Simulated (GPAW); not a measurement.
# TePb2S (R-3m) in GPAW: equation of state with LDA

Aim: the equation of state of TePb2S with LDA.

Program: GPAW 26.7.0. These are calculated values, not measurements. Logs are shortened: lines on timing, memory, paths and dates and some standing lists are left out, and cuts for length are marked. The log counts tension as positive stress, the text compression.

### 1 The structure

Symmetry: R-3m, No. 166, trigonal system. The conventional cell has a = 4.444 Å, b = 4.444 Å, c = 21.780 Å, α = 90.00°, β = 90.00°, γ = 120.00°. Pb (site symmetry 3m) is surrounded by 3 S at 3.04 Å and 3 Te at 3.25 Å. Te (site symmetry -3m) has 6 Pb at 3.25 Å as nearest neighbours. Around S (site symmetry -3m) lie 6 Pb at 3.04 Å.

The cell comes from a database or a generator and needn't be the stable form of this composition.

### 2 Equation of state, LDA

run.py

```python
from ase import Atoms
from ase.eos import EquationOfState
from ase.io import Trajectory
from ase.units import GPa
from gpaw import GPAW, PW

atoms = Atoms(['Pb', 'Pb', 'Te', 'S'],
              cell=[[2.2219760738, 1.2828584843, 7.2598916063],
                    [-2.2219760738, 1.2828584843, 7.2598916063],
                    [0.0, -2.5657169687, 7.2598916063]],
              scaled_positions=[[0.258288, 0.258288, 0.258288],
                                [0.741712, 0.741712, 0.741712],
                                [0.5, 0.5, 0.5],
                                [0.0, 0.0, 0.0]],
              pbc=True)

traj = Trajectory('eos.traj', 'w')
volumes, energies = [], []
for x in [0.94, 0.96, 0.98, 1.0, 1.02, 1.04, 1.06]:
    a = atoms.copy()
    a.set_cell(atoms.cell * x**(1 / 3), scale_atoms=True)
    calc = GPAW(mode=PW(600),
                xc='LDA',
                kpts={'size': (5, 5, 5), 'gamma': True},
                occupations={'name': 'fermi-dirac', 'width': 0.05},
                nbands=33,
                convergence={'density': 1e-05, 'energy': 1e-05},
                maxiter=150,
                txt=f'eos-{x:.2f}.txt')
    a.calc = calc
    energies.append(a.get_potential_energy(force_consistent=True))
    volumes.append(a.get_volume())
    p = -a.get_stress()[:3].mean() / GPa
    calc.write(f'eos-{x:.2f}.gpw')
    traj.write(a)
    print(f'{x:.2f} {volumes[-1]:10.4f} A^3 {energies[-1]:14.6f} eV {p:9.3f} GPa', flush=True)

v0, e0, B = EquationOfState(volumes, energies, eos='birchmurnaghan').fit()
print(f'V0 = {v0:.4f} A^3, E0 = {e0:.6f} eV, B0 = {B / GPa:.2f} GPa')
```

Potentials or basis: the program's PAW data sets (release 1.2.1) made for this functional, pw.

On the command line:

```sh
$ OMP_NUM_THREADS=1 python run.py
```

Output:

```text
__  _  _
 | _ |_)|_||  |
 |__||  | ||/\| - 26.7.0

Input parameters:
  mode=PW(ecut=600.0),
  convergence={'density': 1e-05, 'energy': 1e-05},
  kpts=MonkhorstPack(size=(5, 5, 5), gamma=True),
  maxiter=150,
  nbands=33,
  occupations=Occupations(name='fermi-dirac', width=0.05),
  xc=XC(name='LDA')

Diagonalizing LCAO Hamiltonian
Converting LCAO to pw mode

       Pb

       Te

       Pb

       S

Atoms  # Å, Bohr magnetons
|   | symbol |         x |         y |         z |    initial magnetic moments |
|---|--------|-----------|-----------|-----------|-----------------------------|
| 0 |     Pb | -0.000000 | -0.000000 |  5.510592 | ( 0.0000,  0.0000,  0.0000) |
| 1 |     Pb |  0.000000 | -0.000000 | 15.824475 | ( 0.0000,  0.0000,  0.0000) |
| 2 |     Te |  0.000000 | -0.000000 | 10.667533 | ( 0.0000,  0.0000,  0.0000) |
| 3 |      S |  0.000000 |  0.000000 |  0.000000 | ( 0.0000,  0.0000,  0.0000) |

Unit cell  # Å
| periodic |         x |         y |        z |  lengths |    angles |
|----------|-----------|-----------|----------|----------|-----------|
|      yes |  2.176617 |  1.256670 | 7.111689 | 7.542745 | 33.544838 |
|      yes | -2.176617 |  1.256670 | 7.111689 | 7.542745 | 33.544838 |
|      yes |  0.000000 | -2.513341 | 7.111689 | 7.542745 | 33.544838 |

Number of symmetries: 12
Symmetry operations  # r_c * U_cc + t_c -> r_c
|    | kind |            matrix            |
|----|------|------------------------------|
|  0 |  E   |  1, 0, 0,  0, 1, 0,  0, 0, 1 |
|  1 |  σ   |  1, 0, 0,  0, 0, 1,  0, 1, 0 |
|  2 |  σ   |  0, 1, 0,  1, 0, 0,  0, 0, 1 |
|  3 |  C3  |  0, 1, 0,  0, 0, 1,  1, 0, 0 |
|  4 |  C3  |  0, 0, 1,  1, 0, 0,  0, 1, 0 |
|  5 |  σ   |  0, 0, 1,  0, 1, 0,  1, 0, 0 |
|  6 |  C2  |  0, 0,-1,  0,-1, 0, -1, 0, 0 |
|  7 |  S6  |  0, 0,-1, -1, 0, 0,  0,-1, 0 |
|  8 |  S6  |  0,-1, 0,  0, 0,-1, -1, 0, 0 |
|  9 |  C2  |  0,-1, 0, -1, 0, 0,  0, 0,-1 |
| 10 |  C2  | -1, 0, 0,  0, 0,-1,  0,-1, 0 |
| 11 |  i   | -1, 0, 0,  0,-1, 0,  0, 0,-1 |

BZ-sampling:
  Number of BZ points: 125
  Number of IBZ points: 19

  Monkhorst-Pack size: [5, 5, 5]
  Monkhorst-Pack shift: [0, 0, 0]

K-points  # in reciprocal-cell coordinates
|     |                                coordinates |     weight |
|-----|--------------------------------------------|------------|
|   0 | (  0.00000000,   0.00000000,   0.00000000) | 0.00800000 |
|   1 | (  0.20000000,   0.00000000,  -0.20000000) | 0.04800000 |
|   2 | (  0.20000000,   0.00000000,   0.00000000) | 0.04800000 |
|   3 | (  0.20000000,   0.20000000,  -0.20000000) | 0.04800000 |
|   4 | (  0.20000000,   0.20000000,   0.00000000) | 0.04800000 |
|   5 | (  0.20000000,   0.20000000,   0.20000000) | 0.01600000 |
|   6 | (  0.40000000,  -0.20000000,  -0.20000000) | 0.04800000 |
|   7 | (  0.40000000,   0.00000000,  -0.40000000) | 0.04800000 |
|   8 | (  0.40000000,   0.00000000,  -0.20000000) | 0.09600000 |
|   9 | (  0.40000000,   0.00000000,   0.00000000) | 0.04800000 |
| ... |                                            |            |
|  18 | (  0.40000000,   0.40000000,   0.40000000) | 0.01600000 |

Plane wave coefficients: 3923
Cutoff: 600.0 eV

Spin-components: 1 (collinear spins)
Bands:           33
Projectors:      22
Spin-degeneracy: 2
Datatype:        complex128

Parallelization:
  kpt:    1
  domain: 1
  band:   1

Density:
  Valence electrons: 40.0
  Components: 1
  Grid points: [45 45 45]
  Charge: 0.0  # |e|

Potential:
  Grid points: [45 45 45]

species:
  Pb:
    name:    Lead
    Z:       82.0
    valence: 14
    core:    68
    charge:  0.0  # [|e|]
    compensation charges:
      type: gauss
      rc: 0.38  # [Å]
      lmax: 2
    cutoffs:
      filter: 2.36  # [Å]
      core: 2.43  # [Å]
    projectors
    | kind |    occ | energy [eV] | rcut [Å] |
    |------|--------|-------------|----------|
    |   6s |  2.000 |     -12.249 |    1.259 |
    |   6p |  2.000 |      -3.713 |    1.275 |
    |   5d | 10.000 |     -21.326 |    1.217 |
    |    s |        |      14.962 |    1.259 |
    |    p |        |      23.498 |    1.275 |
    |    d |        |       5.885 |    1.217 |

    Using partial waves for Pb as LCAO basis

  Te:
    name:    Tellurium
    Z:       52.0
    valence: 6
    core:    46
    charge:  0.0  # [|e|]
    compensation charges:
      type: gauss
      rc: 0.36  # [Å]
      lmax: 2
    cutoffs:
      filter: 2.09  # [Å]
      core: 3.17  # [Å]
    projectors
    | kind |    occ | energy [eV] | rcut [Å] |
    |------|--------|-------------|----------|
    |   5s |  2.000 |     -15.337 |    1.180 |
    |   5p |  4.000 |      -6.113 |    1.196 |
    |    s |        |      11.875 |    1.180 |
    |    p |        |      21.098 |    1.196 |
    |    d |        |       0.000 |    1.238 |

    Using partial waves for Te as LCAO basis

  S:
    name:    Sulfur
    Z:       16.0
    valence: 6
    core:    10
    charge:  0.0  # [|e|]
    compensation charges:
      type: gauss
      rc: 0.24  # [Å]
      lmax: 2
    cutoffs:
      filter: 1.77  # [Å]
      core: 1.66  # [Å]
    projectors
    | kind |    occ | energy [eV] | rcut [Å] |
    |------|--------|-------------|----------|
    |   3s |  2.000 |     -17.278 |    0.974 |
    |   3p |  4.000 |      -7.106 |    0.979 |
    |    s |        |       9.933 |    0.974 |
    |    p |        |      20.105 |    0.979 |
    |    d |        |       0.000 |    0.900 |

    Using partial waves for S as LCAO basis

Reference energy: -1329403.947348  # eV

eigensolver:
  PPCG
  Converge bands: occupied
  niter=2

density mixing:
  MSR1-Mixer
  Pratt-step length: 0.05
  Maximum mixing coefficient: 0.75
  Old densities: 10
  SVD Regularization: 0.005
  Good broyden scale: 1.0
  Trust region scale: 1.0
  Backstep threshold: 4.0
  History deletion threshold: 6.0
  Fourier metric: weight=20.0, sigma=0.015

occupation numbers:
  Fermi-Dirac:
    width: 0.0500  # eV

poisson solver:
  ecut: 4800.0  # eV

xc functional:
  name: None

convergence criteria:
[... 6 lines left out ...]
|iter     | |      energy | eigst |  dens |
|---------|-|-------------|-------|-------|
|iter:   1| |  -19.808493 | +0.00 |       |
|iter:   2| |  -19.686840 | -1.80 | -1.27 |
|iter:   3| |  -19.288218 | -1.88 | -1.32 |
|iter:   4| |  -19.282020 | -3.70 | -1.85 |
|iter:   5| |  -19.282338 | -4.08 | -2.24 |
|iter:   6| |  -19.281092 | -4.46 | -2.69 |
|iter:   7| |  -19.281091 | -5.87 | -3.36 |
|iter:   8| |  -19.281092c| -6.84 | -3.85 |
|iter:   9| |  -19.281092c| -7.80c| -4.47 |
|iter:  10| |  -19.281092c| -8.17c| -5.11c|

Converged in 10 steps
Energy contributions relative to reference atoms: (reference = -1329403.947348)

Energy contributions:
  Kinetic:          30.811480
  Coulomb:         -31.945029
  Zero:              0.140511
  External:          0.000000
  Xc:              -18.288006
  Entropy:          -0.000095
  Spinorbit:         0.000000
  ----------------------------
  Free energy:     -19.281139
  Extrapolated:    -19.281092

dipole moment: (-0.000000, 0.000000, -68.413941)  # |e|*Ang

Fermi level: 6.135
Eigenvalues  # (at kpt = [0.000, 0.000, 0.000])
| band index |      eig [eV] | occ [0-2] |
|------------|---------------|-----------|
|          0 |       -10.846 |     2.000 |
|        ... |               |           |
|         12 |        -2.920 |     2.000 |
|         13 |        -0.028 |     2.000 |
|         14 |         3.699 |     2.000 |
|         15 |         3.699 |     2.000 |
|         16 |         4.083 |     2.000 |
|         17 |         5.042 |     2.000 |
[... 8 lines left out ...]
|         26 |        11.967 |     0.000 |
|         27 |        12.104 |     0.000 |
|        ... |               |           |
|         32 |        14.498 |     0.000 |

Gap: 0.456 eV
Transition (v -> c):
  (s=0, k=0, n=19, [0.00, 0.00, 0.00]) -> (s=0, k=0, n=20, [0.00, 0.00, 0.00])
No difference between direct/indirect transitions

Stress tensor  # eV/Ang^3
|        x |        y |        z |
|----------|----------|----------|
| 0.009685 | 0.000000 | 0.000000 |
| 0.000000 | 0.009685 | 0.000000 |
| 0.000000 | 0.000000 | 0.010401 |

# Writing to eos-0.94.gpw (mode='')
```

Wall time 12 min (1 thread of Arm Neoverse V2, shared host); peak memory 0.59 GiB.

What came out:

| Quantity | Value |
| --- | --- |
| Equilibrium volume | 28.33 Å³/atom (rough: see the caveat) |
| Bulk modulus at fixed shape and positions | 57 GPa (rough) |

Energy against volume, from the lowest point:
```tsv
volume (Å³/atom)	energy (meV/atom)
29.179	0.00
29.800	8.02
30.420	19.66
31.041	34.50
31.662	52.19
32.283	72.40
32.904	94.83
```

Caveat: the minimum lies near or beyond the end of the volumes run; the cell was scaled at fixed shape and fractional positions, which overstates the stiffness of a crystal with free parameters, most of all of layers and chains; the program warned that so skewed a cell can give wrong results. The run has no spin-orbit coupling, so splittings on Pb, Te are missing.

### 3 The reference run

An earlier run on the cell as given: functional PBE; potentials or basis GPAW PAW data sets (gpaw-data 1.2.1); cutoff 600 eV; basis pw; k mesh 7 × 7 × 7; occupations fermi-dirac, width 0.05 eV; no spin polarisation.

- Pressure: -0.3 GPa
- Largest force: 0.020 eV/Å
- Band gap on the k mesh: 0.71 eV, direct
